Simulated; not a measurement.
**C₄H₁₂ClInN₂: a spread of methods and bases**

Aim: run C₄H₁₂ClInN₂ under a spread of inputs, and see what each costs and gives.

Program: an electronic-structure code, Gaussian basis. Level of theory: the settings change from run to run. These are calculated values, not measurements.

1 further run of the same task is left out (for a known fault of the program). Runs told in other sessions of the task aren't counted.

### Step 1. The molecule

An earlier PBE0-D4 in a triple-zeta def2 set relaxation fixed the geometry. In takes a core potential in def2 sets; no spin-orbit term is included.

SMILES `C[N](C)[In]([Cl])[N](C)C`, 20 atoms, charge 0, spin multiplicity 1.

Atoms are counted from 1 here; the program's logs count them from 0.

Bond lengths: C1–N2 1.440 Å, C1–H9 1.100 Å, C1–H10 1.092 Å, C1–H11 1.101 Å, N2–C3 1.439 Å, N2–In4 1.998 Å, C3–H12 1.092 Å, C3–H13 1.100 Å, C3–H14 1.102 Å, In4–Cl5 2.338 Å, In4–N6 1.998 Å, N6–C7 1.441 Å, N6–C8 1.439 Å, C7–H15 1.101 Å, C7–H16 1.092 Å, C7–H17 1.100 Å, C8–H18 1.100 Å, C8–H19 1.102 Å and more. Angles: N2–C1–H9 110.8°, N2–C1–H10 111.1°, N2–C1–H11 112.2°, H9–C1–H10 107.7°, H9–C1–H11 107.1°, H10–C1–H11 107.8°, C1–N2–C3 113.1°, C1–N2–In4 121.4°, C3–N2–In4 124.0°, N2–C3–H12 111.6°, N2–C3–H13 110.8°, N2–C3–H14 112.5°, H12–C3–H13 107.2°, H12–C3–H14 107.5°, H13–C3–H14 107.0°, N2–In4–Cl5 114.1°, N2–In4–N6 131.2°, Cl5–In4–N6 114.2° and more.

As a file:

```xyz
20
C4H12ClInN2
C     1.9009   -0.2999   -2.4838
N     1.3745   -0.3659   -1.1446
C     2.0059   -1.3764   -0.3379
In   -0.3231    0.5623   -0.6470
Cl   -1.1502    1.9929   -2.3004
N    -1.3096    0.6606    1.0879
C    -2.5416    1.3976    1.2080
C    -1.0640   -0.2151    2.2032
H     2.9746   -0.0610   -2.4693
H     1.3974    0.4741   -3.0661
H     1.7877   -1.2534   -3.0230
H     1.6078   -1.3857    0.6791
H     3.0885   -1.1952   -0.2613
H     1.8779   -2.3884   -0.7540
H    -3.4172    0.7350    1.2909
H    -2.6961    2.0479    0.3449
H    -2.5291    2.0324    2.1063
H    -1.0220    0.3539    3.1439
H    -1.8509   -0.9766    2.3227
H    -0.1112   -0.7390    2.1006
```

### Step 2. PBE0/def2-SVPD

Set apart from the defaults: charge +1, multiplicity 2, D4 dispersion.

in.yaml reads:

```yaml
crystal:
  periodic: [false, false, false]
  atoms:
    - {symbol: C, position_ang: [1.900855, -0.299869, -2.483848]}
    - {symbol: N, position_ang: [1.374504, -0.365918, -1.144641]}
    - {symbol: C, position_ang: [2.005946, -1.376445, -0.337942]}
    - {symbol: In, position_ang: [-0.323122, 0.562282, -0.646959]}
    - {symbol: Cl, position_ang: [-1.150249, 1.992860, -2.300421]}
    - {symbol: N, position_ang: [-1.309632, 0.660581, 1.087883]}
    - {symbol: C, position_ang: [-2.541569, 1.397569, 1.208021]}
    - {symbol: C, position_ang: [-1.063998, -0.215051, 2.203206]}
    - {symbol: H, position_ang: [2.974570, -0.060990, -2.469305]}
    - {symbol: H, position_ang: [1.397367, 0.474127, -3.066114]}
    - {symbol: H, position_ang: [1.787667, -1.253381, -3.022954]}
    - {symbol: H, position_ang: [1.607821, -1.385713, 0.679061]}
    - {symbol: H, position_ang: [3.088470, -1.195245, -0.261307]}
    - {symbol: H, position_ang: [1.877891, -2.388365, -0.753964]}
    - {symbol: H, position_ang: [-3.417238, 0.734972, 1.290875]}
    - {symbol: H, position_ang: [-2.696056, 2.047887, 0.344948]}
    - {symbol: H, position_ang: [-2.529088, 2.032422, 2.106257]}
    - {symbol: H, position_ang: [-1.022036, 0.353908, 3.143926]}
    - {symbol: H, position_ang: [-1.850871, -0.976603, 2.322739]}
    - {symbol: H, position_ang: [-0.111241, -0.739017, 2.100550]}
basis:
  gaussian: {orbitals: def2-SVPD}
total_charge: 1
magnetization: {spin_polarized: true, initial_magnetization: 1}
hamiltonian: {xc: {name: PBE0}, dispersion: d4}
output: {forces: true}
```

Launch:

```sh
dft run in.yaml --threads 4 --pin off --events-out ev --progress --plain --max-ram 66560MiB --backend cuda --devices 0, --max-vram 37GiB
```

The program printed, shortened:

```text
Functional definition: PBE0
  name "PBE0"
  cite "Adamo & Barone, J. Chem. Phys. 110, 6158 (1999) doi:10.1063/1.478522"
  cite "Perdew, Burke & Ernzerhof, Phys. Rev. Lett. 77, 3865 (1996) doi:10.1103/PhysRevLett.77.3865"
  parent pbe
[...]
2819 factors; integrals over basis functions are off by at most 1.1e-3 eV
[...]
mean field -24992.11838079 eV, -918.4434102278 hartree, gradient 5.1e-5 eV, S^2 0.788271; 2 other end points of the search recorded, 0 dependent functions left out
[...]
reference -24992.11842978 eV, -918.4434120281 hartree; 44, 43 occupied and 231, 232 virtual orbitals, 2819 factors
Total energy: -24992.52188488 eV, -918.4582387296 hartree
Atom 0 at     1.900855    -0.299869    -2.483848 Å, force    -0.212786     0.388478    -0.163982 eV/Å
Atom 1 at     1.374504    -0.365918    -1.144641 Å, force     1.011694    -1.005184    -0.368212 eV/Å
Atom 2 at     2.005946    -1.376445    -0.337942 Å, force    -0.035833     0.093951     0.415695 eV/Å
Atom 3 at    -0.323122     0.562282    -0.646959 Å, force    -0.415464     0.790019    -0.851110 eV/Å
Atom 4 at    -1.150249     1.992860    -2.300421 Å, force     0.062784    -0.101127     0.121559 eV/Å
Atom 5 at    -1.309632     0.660581     1.087883 Å, force    -0.852170    -0.317487     1.151070 eV/Å
Atom 6 at    -2.541569     1.397569     1.208021 Å, force     0.040646     0.305168    -0.360608 eV/Å
Atom 7 at    -1.063998    -0.215051     2.203206 Å, force     0.422464    -0.069773     0.043657 eV/Å
Atom 8 at     2.974570    -0.060990    -2.469305 Å, force     0.140272    -0.034209     0.135908 eV/Å
Atom 9 at     1.397367     0.474127    -3.066114 Å, force    -0.118130     0.147207    -0.088210 eV/Å
Atom 10 at     1.787667    -1.253381    -3.022954 Å, force    -0.021103    -0.183992     0.091039 eV/Å
Atom 11 at     1.607821    -1.385713     0.679061 Å, force    -0.077908     0.000897     0.157695 eV/Å
Atom 12 at     3.088470    -1.195245    -0.261307 Å, force     0.117475     0.059128    -0.107314 eV/Å
Atom 13 at     1.877891    -2.388365    -0.753964 Å, force    -0.044888    -0.031365    -0.188082 eV/Å
Atom 14 at    -3.417238     0.734972     1.290875 Å, force     0.008634    -0.196608     0.064714 eV/Å
Atom 15 at    -2.696056     2.047887     0.344948 Å, force    -0.007659     0.105531    -0.178047 eV/Å
Atom 16 at    -2.529088     2.032422     2.106257 Å, force     0.093004    -0.017371     0.172690 eV/Å
Atom 17 at    -1.022036     0.353908     3.143926 Å, force    -0.082650     0.133727     0.061903 eV/Å
Atom 18 at    -1.850871    -0.976603     2.322739 Å, force    -0.179479     0.020015    -0.078789 eV/Å
Atom 19 at    -0.111241    -0.739017     2.100550 Å, force     0.151097    -0.087003    -0.031577 eV/Å
Dipole moment:     0.395864    -0.799266     0.840472 e Å
```

Wall time 8 s (1 × H100 (card shared with other runs) with 4 threads of AMD EPYC 7R13, shared host); peak host memory 1 GiB.

Largest force 1.473 eV/Å, ⟨S²⟩ 0.788.

### Step 3. SVWN5/def2-mTZVP

This run has atoms shaken by 0.08 Å, density fitting with def2-universal-jkfit, a grid of angular degree 23, a point charge of -1.00 e beside it.

in.yaml reads:

```yaml
crystal:
  periodic: [false, false, false]
  atoms:
    - {symbol: C, position_ang: [1.750675, -0.267303, -2.303338]}
    - {symbol: N, position_ang: [1.227885, -0.350865, -1.047565]}
    - {symbol: C, position_ang: [1.900344, -1.273036, -0.412983]}
    - {symbol: In, position_ang: [-0.440541, 0.520375, -0.567701]}
    - {symbol: Cl, position_ang: [-1.098728, 1.923907, -2.221051]}
    - {symbol: N, position_ang: [-1.379755, 0.769456, 0.934759]}
    - {symbol: C, position_ang: [-2.607065, 1.535019, 0.953319]}
    - {symbol: C, position_ang: [-1.054158, -0.141241, 2.176203]}
    - {symbol: H, position_ang: [3.122621, -0.071313, -2.487989]}
    - {symbol: H, position_ang: [1.406677, 0.496721, -3.061511]}
    - {symbol: H, position_ang: [1.697522, -1.149684, -3.115186]}
    - {symbol: H, position_ang: [1.661382, -1.403839, 0.559430]}
    - {symbol: H, position_ang: [2.995773, -1.235356, -0.234445]}
    - {symbol: H, position_ang: [1.748174, -2.333648, -0.841582]}
    - {symbol: H, position_ang: [-3.415658, 0.877175, 1.293747]}
    - {symbol: H, position_ang: [-2.775905, 2.121981, 0.223470]}
    - {symbol: H, position_ang: [-2.518006, 2.028161, 2.230244]}
    - {symbol: H, position_ang: [-1.073975, 0.366832, 3.145314]}
    - {symbol: H, position_ang: [-1.978204, -1.114688, 2.385668]}
    - {symbol: H, position_ang: [-0.207932, -0.694647, 2.215538]}
basis:
  gaussian: {orbitals: def2-mTZVP, fitting: {mean_field: def2-universal-jkfit}, final_grid: {core_spheres: 8, valence_spheres: 7, degree: 23}, point_charges: [{charge: -1.00, position_ang: [7.041, 0.781, 0.730]}]}
hamiltonian: {xc: {name: SVWN5}}
```

Launch:

```sh
dft run in.yaml --threads 4 --pin off --events-out ev --progress --plain --max-ram 66560MiB --backend cpu
```

The program printed:

```text
Functional definition: SVWN5
  name "SVWN5"
  cite "Dirac, Proc. Camb. Phil. Soc. 26, 376 (1930) doi:10.1017/S0305004100016108"
  cite "Slater, Phys. Rev. 81, 385 (1951) doi:10.1103/PhysRev.81.385"
  cite "Vosko, Wilk & Nusair, Can. J. Phys. 58, 1200 (1980) doi:10.1139/p80-159"
  exchange = slater_x
  correlation = vwn5_c
1016 factors; integrals over basis functions are off by at most 6.7e-1 eV
mean field evaluation 1: about -24867.9029 eV, gradient 1.3e2 eV
mean field evaluation 2: about -24681.8415 eV, gradient 2.7e2 eV
mean field evaluation 4: about -24902.0748 eV, gradient 3.4e1 eV
mean field evaluation 8: about -24904.4693 eV, gradient 5.2e-1 eV
mean field evaluation 16: about -24904.4778 eV, gradient 2.3e-4 eV
mean field -24904.47779342 eV, -915.2226780469 hartree, gradient 3.6e-5 eV, S^2 0.000000; 0 other end points of the search recorded, 0 dependent functions left out
reference -24904.47784359 eV, -915.2226798905 hartree; 44, 44 occupied and 164, 164 virtual orbitals, 1016 factors
Total energy: -24904.47784359 eV, -915.2226798905 hartree
```

Wall time 1.1 s (4 threads of AMD EPYC 7R13, shared host); peak memory 0.35 GiB.

### Step 4. PBE-QIDH/def2-TZVPP

Set apart from the defaults: high accuracy.

in.yaml reads:

```yaml
crystal:
  periodic: [false, false, false]
  atoms:
    - {symbol: C, position_ang: [1.900855, -0.299869, -2.483848]}
    - {symbol: N, position_ang: [1.374504, -0.365918, -1.144641]}
    - {symbol: C, position_ang: [2.005946, -1.376445, -0.337942]}
    - {symbol: In, position_ang: [-0.323122, 0.562282, -0.646959]}
    - {symbol: Cl, position_ang: [-1.150249, 1.992860, -2.300421]}
    - {symbol: N, position_ang: [-1.309632, 0.660581, 1.087883]}
    - {symbol: C, position_ang: [-2.541569, 1.397569, 1.208021]}
    - {symbol: C, position_ang: [-1.063998, -0.215051, 2.203206]}
    - {symbol: H, position_ang: [2.974570, -0.060990, -2.469305]}
    - {symbol: H, position_ang: [1.397367, 0.474127, -3.066114]}
    - {symbol: H, position_ang: [1.787667, -1.253381, -3.022954]}
    - {symbol: H, position_ang: [1.607821, -1.385713, 0.679061]}
    - {symbol: H, position_ang: [3.088470, -1.195245, -0.261307]}
    - {symbol: H, position_ang: [1.877891, -2.388365, -0.753964]}
    - {symbol: H, position_ang: [-3.417238, 0.734972, 1.290875]}
    - {symbol: H, position_ang: [-2.696056, 2.047887, 0.344948]}
    - {symbol: H, position_ang: [-2.529088, 2.032422, 2.106257]}
    - {symbol: H, position_ang: [-1.022036, 0.353908, 3.143926]}
    - {symbol: H, position_ang: [-1.850871, -0.976603, 2.322739]}
    - {symbol: H, position_ang: [-0.111241, -0.739017, 2.100550]}
basis:
  gaussian: {orbitals: def2-TZVPP}
hamiltonian: {xc: {name: PBE-QIDH}}
accuracy: high
output: {forces: true}
```

Launch:

```sh
dft run in.yaml --threads 4 --pin off --events-out ev --progress --plain --max-ram 66560MiB --backend cuda --devices 0, --max-vram 37GiB
```

The program printed, shortened:

```text
Functional definition: PBE-QIDH
  name "PBE-QIDH"
  cite "Brémond, Sancho-García, Pérez-Jiménez & Adamo, J. Chem. Phys. 141, 031101 (2014) doi:10.1063/1.4890314"
  cite "Perdew, Burke & Ernzerhof, Phys. Rev. Lett. 77, 3865 (1996) doi:10.1103/PhysRevLett.77.3865"
[...]
8322 factors; integrals over basis functions are off by at most 4.6e-7 eV
[...]
mean field -24986.58979648 eV, -918.2402385019 hartree, gradient 4.5e-8 eV, S^2 0.000000; 0 other end points of the search recorded, 0 dependent functions left out
15 core orbitals not correlated: weight in the atoms' cores, before any rotation towards them, 1.000 or more for the frozen orbitals, at most 0.000 for the correlated occupied ones
reference -24986.58979839 eV, -918.2402385719 hartree; 29, 29 occupied and 402, 402 virtual orbitals, 8322 factors
second order -49.19087065 eV of doubles, -0.00000000 eV of singles
[...]
Atom 10 at     1.787667    -1.253381    -3.022954 Å, force     0.013650     0.167381     0.114514 eV/Å
Atom 11 at     1.607821    -1.385713     0.679061 Å, force     0.056446     0.012385    -0.175524 eV/Å
Atom 12 at     3.088470    -1.195245    -0.261307 Å, force    -0.199925    -0.020245    -0.024260 eV/Å
Atom 13 at     1.877891    -2.388365    -0.753964 Å, force     0.014232     0.195494     0.062260 eV/Å
Atom 14 at    -3.417238     0.734972     1.290875 Å, force     0.172593     0.106902    -0.014964 eV/Å
Atom 15 at    -2.696056     2.047887     0.344948 Å, force     0.036758    -0.112386     0.135726 eV/Å
Atom 16 at    -2.529088     2.032422     2.106257 Å, force     0.012429    -0.122728    -0.159670 eV/Å
Atom 17 at    -1.022036     0.353908     3.143926 Å, force    -0.011172    -0.090313    -0.179803 eV/Å
Atom 18 at    -1.850871    -0.976603     2.322739 Å, force     0.136177     0.148292    -0.036673 eV/Å
Atom 19 at    -0.111241    -0.739017     2.100550 Å, force    -0.158027     0.093843     0.002756 eV/Å
Dipole moment:     0.171317    -0.448280     0.412607 e Å
```

Wall time 23 s (1 × H100 (card shared with other runs) with 4 threads of AMD EPYC 7R13, shared host); peak host memory 7.7 GiB.

Largest force 0.217 eV/Å, dipole 3.04 D.

### Step 5. SVWN5/x2c-TZVPPall

This run has high accuracy, the search for lower states set to full.

in.yaml, as its differences from that of step 4:

```diff
@@ -24,5 +24,6 @@
 basis:
-  gaussian: {orbitals: def2-TZVPP}
-hamiltonian: {xc: {name: PBE-QIDH}}
+  gaussian: {orbitals: x2c-TZVPPall}
+hamiltonian: {xc: {name: SVWN5}}
 accuracy: high
+scf: {lower_state_search: full}
 output: {forces: true}
```

Launched as before.

The program printed, shortened:

```text
Functional definition: SVWN5
  name "SVWN5"
  cite "Dirac, Proc. Camb. Phil. Soc. 26, 376 (1930) doi:10.1017/S0305004100016108"
  cite "Slater, Phys. Rev. 81, 385 (1951) doi:10.1103/PhysRev.81.385"
  cite "Vosko, Wilk & Nusair, Can. J. Phys. 58, 1200 (1980) doi:10.1139/p80-159"
[...]
8400 factors; integrals over basis functions are off by at most 5.4e-7 eV
[...]
mean field -179660.04921934 eV, -6602.3850308555 hartree, gradient 1.8e-8 eV, S^2 0.000000; 0 other end points of the search recorded, 0 dependent functions left out
[...]
reference -179660.04922475 eV, -6602.3850310545 hartree; 58, 58 occupied and 398, 398 virtual orbitals, 8400 factors
Total energy: -179660.04922475 eV, -6602.3850310545 hartree
Relativity: scalar
Atom 0 at     1.900855    -0.299869    -2.483848 Å, force    -0.261765    -0.032271     0.568501 eV/Å
[...]
Atom 10 at     1.787667    -1.253381    -3.022954 Å, force    -0.030531    -0.263285    -0.120553 eV/Å
Atom 11 at     1.607821    -1.385713     0.679061 Å, force    -0.135905     0.010470     0.295248 eV/Å
Atom 12 at     3.088470    -1.195245    -0.261307 Å, force     0.290967     0.073447    -0.005498 eV/Å
Atom 13 at     1.877891    -2.388365    -0.753964 Å, force    -0.033518    -0.259641    -0.133194 eV/Å
Atom 14 at    -3.417238     0.734972     1.290875 Å, force    -0.216075    -0.192142     0.031080 eV/Å
Atom 15 at    -2.696056     2.047887     0.344948 Å, force    -0.020874     0.183940    -0.282634 eV/Å
Atom 16 at    -2.529088     2.032422     2.106257 Å, force     0.034084     0.154578     0.250535 eV/Å
Atom 17 at    -1.022036     0.353908     3.143926 Å, force    -0.001910     0.183389     0.238586 eV/Å
Atom 18 at    -1.850871    -0.976603     2.322739 Å, force    -0.225950    -0.187299     0.024269 eV/Å
Atom 19 at    -0.111241    -0.739017     2.100550 Å, force     0.284894    -0.149986    -0.052891 eV/Å
Dipole moment:     0.177674    -0.423469     0.408891 e Å
```

It took 16 s on 1 × H100 (card shared with other runs) with 4 threads of AMD EPYC 7R13, shared host; peak host memory 2 GiB.

Largest force 0.627 eV/Å, dipole 2.95 D.

[end of part 1 of 2]
